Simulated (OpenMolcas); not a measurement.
# Rh⁴⁺ among point charges: CASSCF and CASPT2 levels and susceptibility, part 2 of 2

Aim: the splitting of the states of Rh⁴⁺ in the field of 2 point charges, its lowest levels with spin-orbit coupling and its magnetic susceptibility.

OpenMolcas 26.06; ANO-RCC-VDZP, DKH2, active space 5 electrons in 5 orbitals (4d), orbitals: per spin and parity. Surroundings: 2 point charges of -2.5 e arranged as a linear pair (D∞h), 2.02 Å from the ion. Earlier steps stand in the parts before.

### Step 7. CASPT2: IPEA 0.25, imaginary shift 0.1 (closed shells correlated: 4s 4p)

Input file a.inp:

```
>>> COPY JOB001 $Project.JobIph
&CASPT2
Multistate=1 1
Frozen=8 6
IPEA=0.25
Imaginary=0.1
MaxIter=60
WThr=0.0 0.3 0.05
PrWF=0.5
NoMix
>>> COPY JOB002 $Project.JobIph
&CASPT2
Multistate=24 1 2 3 4 5 6 7 8 9 10 11 12 13 14 15 16 17 18 19 20 21 22
23 24
NoMult
Frozen=8 6
IPEA=0.25
Imaginary=0.1
MaxIter=60
WThr=0.0 0.3 0.05
PrWF=0.5
NoMix
>>> COPY JOB003 $Project.JobIph
&CASPT2
Multistate=75 1 2 3 4 5 6 7 8 9 10 11 12 13 14 15 16 17 18 19 20 21 22
23 24 25 26 27 28 29 30 31 32 33 34 35 36 37 38 39 40 41 42 43 44 45 46
47 48 49 50 51 52 53 54 55 56 57 58 59 60 61 62 63 64 65 66 67 68 69 70
71 72 73 74 75
NoMult
Frozen=8 6
IPEA=0.25
Imaginary=0.1
MaxIter=60
WThr=0.0 0.3 0.05
PrWF=0.5
NoMix
```

Launch:

```sh
$ OMP_NUM_THREADS=1 MOLCAS_MEM=1689 MOLCAS_PROJECT=a pymolcas a.inp > a.log
```

Log:

```text
Orbital specifications:
      -----------------------

      Symmetry species                           1   2
                                                ag  au
      Frozen orbitals                            8   6
      Inactive orbitals                          1   3
      Active orbitals                            5   0
      Secondary orbitals                         7  13
      Deleted orbitals                           0   0
      Number of basis functions                 21  22
Type of calculation                        SS-CASPT2
      Fock operator                              state-specific
      IPEA shift                                 0.25
      Real shift                                 0.00
      Imaginary shift                            0.10
      The input orbitals will be transformed to quasi-canonical
Reference energy:       -4782.2229657593
      E2 (Non-variational):      -0.2354242736
      Shift correction:          -0.0000986789
      E2 (Variational):          -0.2355229524
      Total energy:           -4782.4584887117
      Residual norm:              0.0000005885
      Reference weight:           0.95543
      Contributions to the CASPT2 correlation energy
      Active & Virtual Only:         -0.0510516000
      One Inactive Excited:          -0.1199003289
      Two Inactive Excited:          -0.0644723447
::    CASPT2 Root  1     Total energy:  -4782.45848871
Orbital specifications:
      -----------------------

      Symmetry species                           1   2
                                                ag  au
      Frozen orbitals                            8   6
      Inactive orbitals                          1   3
      Active orbitals                            5   0
      Secondary orbitals                         7  13
      Deleted orbitals                           0   0
      Number of basis functions                 21  22
Type of calculation                        SS-CASPT2
      Fock operator                              state-specific
      IPEA shift                                 0.25
      Real shift                                 0.00
      Imaginary shift                            0.10
      The input orbitals will be transformed to quasi-canonical
Reference energy:       -4782.1363254490
      E2 (Non-variational):      -0.2449939316
      Shift correction:          -0.0001033994
      E2 (Variational):          -0.2450973310
      Total energy:           -4782.3814227800
      Residual norm:              0.0000000505
      Reference weight:           0.95391
      Contributions to the CASPT2 correlation energy
      Active & Virtual Only:         -0.0555664769
      One Inactive Excited:          -0.1219527252
      Two Inactive Excited:          -0.0674747294
Reference energy:       -4782.1363254490
      E2 (Non-variational):      -0.2449732588
      Shift correction:          -0.0001034354
      E2 (Variational):          -0.2450766941
      Total energy:           -4782.3814021431
      Residual norm:              0.0000000505
      Reference weight:           0.95391
      Contributions to the CASPT2 correlation energy
      Active & Virtual Only:         -0.0555696581
      One Inactive Excited:          -0.1219288679
      Two Inactive Excited:          -0.0674747328
::    CASPT2 Root  1     Total energy:  -4782.38142278
::    CASPT2 Root  2     Total energy:  -4782.38140214
::    CASPT2 Root  3     Total energy:  -4782.36443075
::    CASPT2 Root  4     Total energy:  -4782.36443075
::    CASPT2 Root  5     Total energy:  -4782.36229851
::    CASPT2 Root  6     Total energy:  -4782.36229851
::    CASPT2 Root  7     Total energy:  -4782.34131753
::    CASPT2 Root  8     Total energy:  -4782.34131753
::    CASPT2 Root  9     Total energy:  -4782.33254293
::    CASPT2 Root 10     Total energy:  -4782.33254295
::    CASPT2 Root 11     Total energy:  -4782.33001493
::    CASPT2 Root 12     Total energy:  -4782.31893722
::    CASPT2 Root 13     Total energy:  -4782.31893737
::    CASPT2 Root 14     Total energy:  -4782.31696173
::    CASPT2 Root 15     Total energy:  -4782.30583437
::    CASPT2 Root 16     Total energy:  -4782.27081259
::    CASPT2 Root 17     Total energy:  -4782.27081259
::    CASPT2 Root 18     Total energy:  -4782.25010248
::    CASPT2 Root 19     Total energy:  -4782.21620265
::    CASPT2 Root 20     Total energy:  -4782.21620265
::    CASPT2 Root 21     Total energy:  -4782.21401409
::    CASPT2 Root 22     Total energy:  -4782.21401409
::    CASPT2 Root 23     Total energy:  -4782.18019494
::    CASPT2 Root 24     Total energy:  -4782.18020690
Orbital specifications:
      -----------------------

      Symmetry species                           1   2
                                                ag  au
      Frozen orbitals                            8   6
      Inactive orbitals                          1   3
      Active orbitals                            5   0
      Secondary orbitals                         7  13
      Deleted orbitals                           0   0
      Number of basis functions                 21  22
Type of calculation                        SS-CASPT2
      Fock operator                              state-specific
      IPEA shift                                 0.25
      Real shift                                 0.00
      Imaginary shift                            0.10
      The input orbitals will be transformed to quasi-canonical
Reference energy:       -4782.0641590156
      E2 (Non-variational):      -0.2484683104
      Shift correction:          -0.0001068455
      E2 (Variational):          -0.2485751559
      Total energy:           -4782.3127341715
      Residual norm:              0.0000000338
      Reference weight:           0.95294
      Contributions to the CASPT2 correlation energy
      Active & Virtual Only:         -0.0540613244
      One Inactive Excited:          -0.1288987666
      Two Inactive Excited:          -0.0655082194
Reference energy:       -4782.0641590156
      E2 (Non-variational):      -0.2484669701
      Shift correction:          -0.0001068584
      E2 (Variational):          -0.2485738285
      Total energy:           -4782.3127328441
      Residual norm:              0.0000000339
      Reference weight:           0.95294
      Contributions to the CASPT2 correlation energy
      Active & Virtual Only:         -0.0540654418
      One Inactive Excited:          -0.1288990063
      Two Inactive Excited:          -0.0655025220
::    CASPT2 Root  1     Total energy:  -4782.31273417
::    CASPT2 Root  2     Total energy:  -4782.31273284
::    CASPT2 Root  3     Total energy:  -4782.31567168
::    CASPT2 Root  4     Total energy:  -4782.31567167
::    CASPT2 Root  5     Total energy:  -4782.30788626
::    CASPT2 Root  6     Total energy:  -4782.30441470
::    CASPT2 Root  7     Total energy:  -4782.30441469
::    CASPT2 Root  8     Total energy:  -4782.29800679
::    CASPT2 Root  9     Total energy:  -4782.29800679
::    CASPT2 Root 10     Total energy:  -4782.30479005
::    CASPT2 Root 11     Total energy:  -4782.29626744
::    CASPT2 Root 12     Total energy:  -4782.29626743
::    CASPT2 Root 13     Total energy:  -4782.28560909
::    CASPT2 Root 14     Total energy:  -4782.28560914
::    CASPT2 Root 15     Total energy:  -4782.29221051
::    CASPT2 Root 16     Total energy:  -4782.29221051
::    CASPT2 Root 17     Total energy:  -4782.29930359
::    CASPT2 Root 18     Total energy:  -4782.28536830
::    CASPT2 Root 19     Total energy:  -4782.28536541
::    CASPT2 Root 20     Total energy:  -4782.27333125
::    CASPT2 Root 21     Total energy:  -4782.27333125
::    CASPT2 Root 22     Total energy:  -4782.27848284
::    CASPT2 Root 23     Total energy:  -4782.27848284
::    CASPT2 Root 24     Total energy:  -4782.27067597
::    CASPT2 Root 25     Total energy:  -4782.27067535
::    CASPT2 Root 26     Total energy:  -4782.26410623
::    CASPT2 Root 27     Total energy:  -4782.26398252
::    CASPT2 Root 28     Total energy:  -4782.26747529
::    CASPT2 Root 29     Total energy:  -4782.26746867
::    CASPT2 Root 30     Total energy:  -4782.26327173
```

This run: 7.3 s of run time, 1 thread of Arm Neoverse V1, shared host.

SS-CASPT2: lowest energy less the reference's lowest, -0.2355 hartree; reference weights 0.945 to 0.955.

States without spin-orbit coupling:

```
 state  degeneracy  E (cm-1)  free-ion L (%)
6Sigma           1         0         S (100)
4Delta           2     16916          G (46)
  4Phi           2     20643          G (79)
   4Pi           2     21111          D (46)
   4Pi           2     25716          G (76)
4Gamma           2     27642         G (100)
4Sigma           1     28197         G (100)
4Delta           2     30628          D (54)
4Sigma           1     31062         P (100)
   2Pi           2     31345          I (42)
2Gamma           2     31990          G (38)
2Sigma           1     33053          I (71)
4Sigma           1     33504         D (100)
2Sigma           1     33733          F (72)
2Delta           2     33815          G (27)
2Sigma           1     34937          D (56)
  2Phi           2     35222          I (55)
2Delta           2     35603          I (66)
   2Pi           2     36494          I (34)
    2H           2     37943          I (79)
  2Phi           2     37996          F (70)
   2Pi           2     39507          D (58)
    2I           2     40637         I (100)
   4Pi           2     41190          P (47)
```

With spin-orbit coupling:

```json
{"E (cm-1)": "0", "Degeneracy": "2", "2S+1": "6", "g": "0.00 0.00 9.97"}
{"E (cm-1)": "41", "Degeneracy": "2", "2S+1": "6", "g": "0.00 0.00 5.99"}
{"E (cm-1)": "60", "Degeneracy": "2", "2S+1": "6", "g": "2.00 5.99 5.99"}
{"E (cm-1)": "15600", "Degeneracy": "2", "2S+1": "4", "g": "0.00 0.00 9.92"}
{"E (cm-1)": "15790", "Degeneracy": "2", "2S+1": "4", "g": "0.00 0.00 6.18"}
{"E (cm-1)": "16810", "Degeneracy": "2", "2S+1": "4", "g": "0.00 0.00 2.16"}
{"E (cm-1)": "18070", "Degeneracy": "2", "2S+1": "4", "g": "0.05 0.05 1.82"}
{"E (cm-1)": "19660", "Degeneracy": "2", "2S+1": "4", "g": "0.00 0.00 7.68"}
{"E (cm-1)": "20050", "Degeneracy": "2", "2S+1": "4", "g": "0.00 0.00 11.93"}
{"E (cm-1)": "20600", "Degeneracy": "2", "2S+1": "4", "g": "0.00 0.00 8.05"}
{"E (cm-1)": "21010", "Degeneracy": "2", "2S+1": "4", "g": "0.00 0.00 4.13"}
{"E (cm-1)": "21030", "Degeneracy": "2", "2S+1": "4", "g": "0.00 0.00 3.53"}
{"E (cm-1)": "21480", "Degeneracy": "2", "2S+1": "4", "g": "0.00 0.00 0.39"}
{"E (cm-1)": "22130", "Degeneracy": "2", "2S+1": "4", "g": "0.00 0.65 0.65"}
{"E (cm-1)": "23130", "Degeneracy": "2", "2S+1": "4", "g": "0.96 0.96 3.81"}
{"E (cm-1)": "25150", "Degeneracy": "2", "2S+1": "4", "g": "0.00 0.00 3.93"}
{"E (cm-1)": "25230", "Degeneracy": "2", "2S+1": "4", "g": "0.00 0.00 7.88"}
{"E (cm-1)": "25600", "Degeneracy": "2", "2S+1": "4", "g": "0.31 1.88 1.88"}
{"E (cm-1)": "26250", "Degeneracy": "2", "2S+1": "4", "g": "1.61 1.61 3.51"}
{"E (cm-1)": "27410", "Degeneracy": "2", "2S+1": "4", "g": "0.00 0.00 2.18"}
{"E (cm-1)": "27690", "Degeneracy": "2", "2S+1": "4", "g": "0.00 0.00 13.95"}
{"E (cm-1)": "27810", "Degeneracy": "2", "2S+1": "4", "g": "0.00 0.00 6.06"}
{"E (cm-1)": "27890", "Degeneracy": "2", "2S+1": "4", "g": "0.00 0.00 10.00"}
{"E (cm-1)": "28140", "Degeneracy": "2", "2S+1": "4", "g": "1.95 3.39 3.39"}
```

Powder χT (cm³ K/mol): 3.19 at 2 K, 3.32 at 5 K, 3.53 at 10 K, 3.86 at 20 K, 4.23 at 50 K, 4.32 at 100 K, 4.34 at 150 K, 4.35 at 200 K, 4.35 at 250 K, 4.35 at 300 K.

### Step 8. The methods side by side

A. CASSCF
B. SS-CASPT2, IPEA 0.25, imaginary shift 0.1 (closed shells correlated: 4s 4p)

| method | ground state | first gap with spin-orbit (cm-1) | χT at 300 K |
| --- | --- | --- | --- |
| A | 6Sigma | 35.3 | 4.36 |
| B | 6Sigma | 41.2 | 4.35 |

### Step 9. Outcome

What follows sums up all 2 parts.

```
                 quantity                                                                        value
                   method  SS-CASPT2, IPEA 0.25, imaginary shift 0.1 (closed shells correlated: 4s 4p)
   spin-free ground state                                           6Sigma, 1-fold in its orbital part
             lowest level                                                 2-fold, g = 0.00, 0.00, 9.97
               next level                                                                    41.2 cm⁻¹
              χT at 300 K                                                               4.35 cm³ K/mol
effective moment at 300 K                                                                      5.90 μB
```

Cost by method:

| method | time of its own steps | time with the reference |
| --- | --- | --- |
| A. CASSCF | 25 s | 25 s |
| B. SS-CASPT2, IPEA 0.25, imaginary shift 0.1, +4s 4p | 7.3 s | 32 s |

Times are of one thread on a shared host.

In words: The spin-free ground state (6Sigma) comes to 100 % from free-ion S terms and keeps the highest spin of the shell. χT at 300 K is 4.35, against 4.39 cm³ K/mol for the spin alone, as a half-filled shell (L = 0) has no orbital moment. An active space of the d shell alone favours high spin; real ions in strong fields can be low spin. CASPT2 does not keep the components of a term degenerate, and the means are used. The field of point charges can differ much from that of real complexes. With metal d orbitals alone active, the gaps between spin states are rough; where two lie within a few thousand cm-1, their order is open. Point charges carry no covalency, so the field is a model and not that of real ligands.
